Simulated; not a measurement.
**Molecular dynamics of Rb2YAgF6**

The input (input.yaml):

```yaml
accuracy: low
crystal:
  lattice:
    - [9.177374, 0.0, 0.0]
    - [0.0, 9.177374, 0.0]
    - [0.0, 0.0, 9.177374]
  atoms:
    - { symbol: Rb, position: [0.72230481, 0.74591411, 0.71045517] }
    - { symbol: Rb, position: [0.31619712, 0.25304756, 0.26119556] }
    - { symbol: "Y", position: [0.48759389, 0.47909018, 0.50484411] }
    - { symbol: Ag, position: [-0.00755604, -0.00563764, 0.00120504] }
    - { symbol: F, position: [0.26419429, 0.41315211, 0.43430329] }
    - { symbol: F, position: [0.53533346, 0.49540542, 0.26300517] }
    - { symbol: F, position: [0.73367965, 0.47256876, 0.52794175] }
    - { symbol: F, position: [0.50983214, 0.25561653, 0.52198233] }
    - { symbol: F, position: [0.47771199, 0.69945579, 0.53498094] }
    - { symbol: F, position: [0.488382, 0.48786155, 0.74585055] }
    - { symbol: Rb, position: [0.21716037, 0.26912766, 0.78876286] }
    - { symbol: Rb, position: [0.79474848, 0.76220841, 0.25101418] }
    - { symbol: "Y", position: [0.03726053, 0.01640317, 0.49527121] }
    - { symbol: Ag, position: [0.48563754, 0.51893529, -0.01671442] }
    - { symbol: F, position: [0.76573646, 0.04490844, 0.51992216] }
    - { symbol: F, position: [0.03552628, -0.03400775, 0.2709196] }
    - { symbol: F, position: [0.25062221, 0.07195605, 0.50052253] }
    - { symbol: F, position: [0.08876019, 0.78677638, 0.51794971] }
    - { symbol: F, position: [0.04136903, 0.22275083, 0.5422587] }
    - { symbol: F, position: [0.0002133, -0.03210477, 0.72201198] }
    - { symbol: Rb, position: [0.31233172, 0.77883738, 0.27982803] }
    - { symbol: Rb, position: [0.75320733, 0.22692651, 0.74818677] }
    - { symbol: "Y", position: [-0.04593611, 0.47852405, -0.02603518] }
    - { symbol: Ag, position: [0.5145074, -0.01010378, 0.53795777] }
    - { symbol: F, position: [0.69673504, 0.4984171, -0.09997886] }
    - { symbol: F, position: [0.0196864, 0.52625194, 0.75065169] }
    - { symbol: F, position: [0.16040628, 0.44597474, 0.04526991] }
    - { symbol: F, position: [-0.08559456, 0.24536074, -0.01215096] }
    - { symbol: F, position: [-0.03879742, 0.72213504, -0.01159183] }
    - { symbol: F, position: [-0.07243226, 0.50973313, 0.2214992] }
    - { symbol: Rb, position: [0.74672483, 0.28097013, 0.25730868] }
    - { symbol: Rb, position: [0.20681914, 0.74256231, 0.78756775] }
    - { symbol: "Y", position: [0.4792108, -0.01924248, 0.00191302] }
    - { symbol: Ag, position: [0.03871343, 0.55614245, 0.43595255] }
    - { symbol: F, position: [0.25564682, -0.02380473, -0.04176161] }
    - { symbol: F, position: [0.45984678, -0.09750301, 0.76407797] }
    - { symbol: F, position: [0.72732097, -0.06222531, 0.03241052] }
    - { symbol: F, position: [0.45610468, 0.7439635, 0.04521179] }
    - { symbol: F, position: [0.49618143, 0.21273564, -0.05800488] }
    - { symbol: F, position: [0.43911838, 0.00126764, 0.23192648] }
basis:
  ecutwfc: 420.0
kpoints:
  mp_grid: { grid: [1, 1, 1] }
hamiltonian:
  xc: lda
scf:
  occupations: { method: fermi_dirac, width: 0.05 }
  lower_state_search: "off"
md:
  timestep: 2
  n_steps: 400
  ensemble: nve
  temperature: 1560.0
  initial_velocities: maxwell_boltzmann
  seed: 817303
```

Run as:

```bash
$ dft run input.yaml --threads 2 --pin off --max-ram 5120MiB --backend cpu --events-out ev --progress --plain --runs-dir out
```

It goes on from the last frame of an earlier run, with new velocities.

Output, in part (step lines):

```
md step     0: t =     0.00 fs  T =  1560.0 K  F+E_penalty+E_count = -89274.66480751 eV  E_kin = 7.864178 eV  conserved = -89266.80062917 eV  (10 SCF iters)
md step     1: t =     2.00 fs  T =  1540.9 K  F+E_penalty+E_count = -89274.56851147 eV  E_kin = 7.768114 eV  conserved = -89266.80039705 eV  (8 SCF iters)
md step     2: t =     4.00 fs  T =  1529.4 K  F+E_penalty+E_count = -89274.51041025 eV  E_kin = 7.709701 eV  conserved = -89266.80070912 eV  (8 SCF iters)
md step     3: t =     6.00 fs  T =  1524.5 K  F+E_penalty+E_count = -89274.48680486 eV  E_kin = 7.685454 eV  conserved = -89266.80135059 eV  (8 SCF iters)
md step     4: t =     8.00 fs  T =  1524.8 K  F+E_penalty+E_count = -89274.48896351 eV  E_kin = 7.686923 eV  conserved = -89266.80204093 eV  (8 SCF iters)
md step     5: t =    10.00 fs  T =  1528.4 K  F+E_penalty+E_count = -89274.50723419 eV  E_kin = 7.704682 eV  conserved = -89266.80255244 eV  (5 SCF iters)
md step     6: t =    12.00 fs  T =  1533.7 K  F+E_penalty+E_count = -89274.53421885 eV  E_kin = 7.731385 eV  conserved = -89266.80283397 eV  (4 SCF iters)
md step     7: t =    14.00 fs  T =  1539.8 K  F+E_penalty+E_count = -89274.56553215 eV  E_kin = 7.762508 eV  conserved = -89266.80302384 eV  (4 SCF iters)
[... lines left out ...]
```

The steps, from the saved trajectory:

```json
{"time (fs)": "0", "T (K)": "1560", "potential energy less start (eV)": "0.000", "conserved less start (meV/atom)": "0.00"}
{"time (fs)": "26", "T (K)": "1524", "potential energy less start (eV)": "0.178", "conserved less start (meV/atom)": "-0.13"}
{"time (fs)": "52", "T (K)": "1425", "potential energy less start (eV)": "0.677", "conserved less start (meV/atom)": "-0.15"}
{"time (fs)": "78", "T (K)": "1345", "potential energy less start (eV)": "1.078", "conserved less start (meV/atom)": "-0.10"}
{"time (fs)": "104", "T (K)": "1233", "potential energy less start (eV)": "1.649", "conserved less start (meV/atom)": "0.02"}
{"time (fs)": "130", "T (K)": "1417", "potential energy less start (eV)": "0.719", "conserved less start (meV/atom)": "-0.05"}
{"time (fs)": "156", "T (K)": "1365", "potential energy less start (eV)": "0.977", "conserved less start (meV/atom)": "-0.10"}
{"time (fs)": "182", "T (K)": "1423", "potential energy less start (eV)": "0.685", "conserved less start (meV/atom)": "-0.09"}
{"time (fs)": "208", "T (K)": "1313", "potential energy less start (eV)": "1.240", "conserved less start (meV/atom)": "-0.07"}
{"time (fs)": "234", "T (K)": "1406", "potential energy less start (eV)": "0.775", "conserved less start (meV/atom)": "-0.09"}
{"time (fs)": "260", "T (K)": "1530", "potential energy less start (eV)": "0.150", "conserved less start (meV/atom)": "-0.04"}
{"time (fs)": "286", "T (K)": "1321", "potential energy less start (eV)": "1.206", "conserved less start (meV/atom)": "-0.03"}
{"time (fs)": "312", "T (K)": "1355", "potential energy less start (eV)": "1.027", "conserved less start (meV/atom)": "-0.11"}
{"time (fs)": "338", "T (K)": "1471", "potential energy less start (eV)": "0.445", "conserved less start (meV/atom)": "-0.11"}
{"time (fs)": "364", "T (K)": "1259", "potential energy less start (eV)": "1.514", "conserved less start (meV/atom)": "-0.05"}
{"time (fs)": "390", "T (K)": "1211", "potential energy less start (eV)": "1.758", "conserved less start (meV/atom)": "-0.01"}
{"time (fs)": "416", "T (K)": "1444", "potential energy less start (eV)": "0.585", "conserved less start (meV/atom)": "-0.01"}
{"time (fs)": "442", "T (K)": "1448", "potential energy less start (eV)": "0.561", "conserved less start (meV/atom)": "-0.10"}
{"time (fs)": "468", "T (K)": "1216", "potential energy less start (eV)": "1.734", "conserved less start (meV/atom)": "-0.05"}
{"time (fs)": "494", "T (K)": "1393", "potential energy less start (eV)": "0.838", "conserved less start (meV/atom)": "-0.04"}
{"time (fs)": "520", "T (K)": "1432", "potential energy less start (eV)": "0.643", "conserved less start (meV/atom)": "-0.06"}
{"time (fs)": "546", "T (K)": "1308", "potential energy less start (eV)": "1.269", "conserved less start (meV/atom)": "0.04"}
{"time (fs)": "572", "T (K)": "1478", "potential energy less start (eV)": "0.412", "conserved less start (meV/atom)": "-0.08"}
{"time (fs)": "598", "T (K)": "1148", "potential energy less start (eV)": "2.076", "conserved less start (meV/atom)": "0.01"}
{"time (fs)": "624", "T (K)": "1359", "potential energy less start (eV)": "1.013", "conserved less start (meV/atom)": "-0.07"}
{"time (fs)": "650", "T (K)": "1071", "potential energy less start (eV)": "2.469", "conserved less start (meV/atom)": "0.06"}
{"time (fs)": "676", "T (K)": "1371", "potential energy less start (eV)": "0.948", "conserved less start (meV/atom)": "-0.11"}
{"time (fs)": "702", "T (K)": "1278", "potential energy less start (eV)": "1.421", "conserved less start (meV/atom)": "-0.06"}
{"time (fs)": "728", "T (K)": "1397", "potential energy less start (eV)": "0.821", "conserved less start (meV/atom)": "-0.04"}
{"time (fs)": "754", "T (K)": "1426", "potential energy less start (eV)": "0.674", "conserved less start (meV/atom)": "0.01"}
{"time (fs)": "780", "T (K)": "1538", "potential energy less start (eV)": "0.111", "conserved less start (meV/atom)": "-0.05"}
```

All steps were run. The conserved energy stayed within 0.24 meV per atom of its start (net change -0.11 meV per atom), so the integration is sound. A run of 0.8 ps of so small a system gives no equilibrium averages. Limits of this set-up: coarse k mesh, low accuracy level.

Mean squared displacements from the first frame to the last, about the centre of mass: Rb 0.68 Å², Y 0.14 Å², Ag 0.31 Å², F 2.16 Å².

Last frame:

```xyz
40
Lattice="9.1774 0.0000 0.0000 0.0000 9.1774 0.0000 0.0000 0.0000 9.1774" Properties=species:S:1:pos:R:3
Rb 7.440 6.790 7.035
Rb 2.341 2.861 1.890
Y 4.438 4.695 4.431
Ag 0.106 0.290 0.185
F 2.451 5.145 4.132
F 4.745 6.771 4.597
F 6.844 4.999 4.222
F 4.342 4.531 2.280
F 4.493 4.411 6.655
F 4.594 2.368 4.582
Rb 2.291 2.207 7.438
Rb 6.932 6.705 2.472
Y 0.207 0.301 4.620
Ag 4.441 4.574 0.029
F 7.269 0.319 4.496
F 0.405 -0.162 2.533
F 2.300 -0.621 4.320
F 0.211 7.113 5.019
F 0.171 2.328 4.860
F 0.690 -0.119 6.601
Rb 2.028 6.972 1.907
Rb 6.192 1.706 6.886
Y -0.145 4.513 0.181
Ag 4.457 0.103 4.477
F 7.070 5.108 0.165
F 0.273 4.829 7.002
F 2.035 4.288 -0.044
F 0.222 2.500 -0.434
F -0.145 6.443 0.476
F -0.459 3.894 2.194
Rb 6.760 2.015 2.852
Rb 2.324 6.799 6.439
Y 4.544 -0.183 -0.269
Ag 0.427 4.796 4.750
F 2.411 0.059 0.507
F 4.236 -0.182 6.858
F 6.684 -0.059 -0.312
F 4.046 6.745 -0.281
F 4.463 1.870 -0.436
F 5.053 -0.242 1.981
```

The run took 17 min on 2 threads of Intel(R) Xeon(R) Platinum 8375C CPU @ 2.90GHz (Ice Lake) (shared host), peak memory 0.93 GiB.
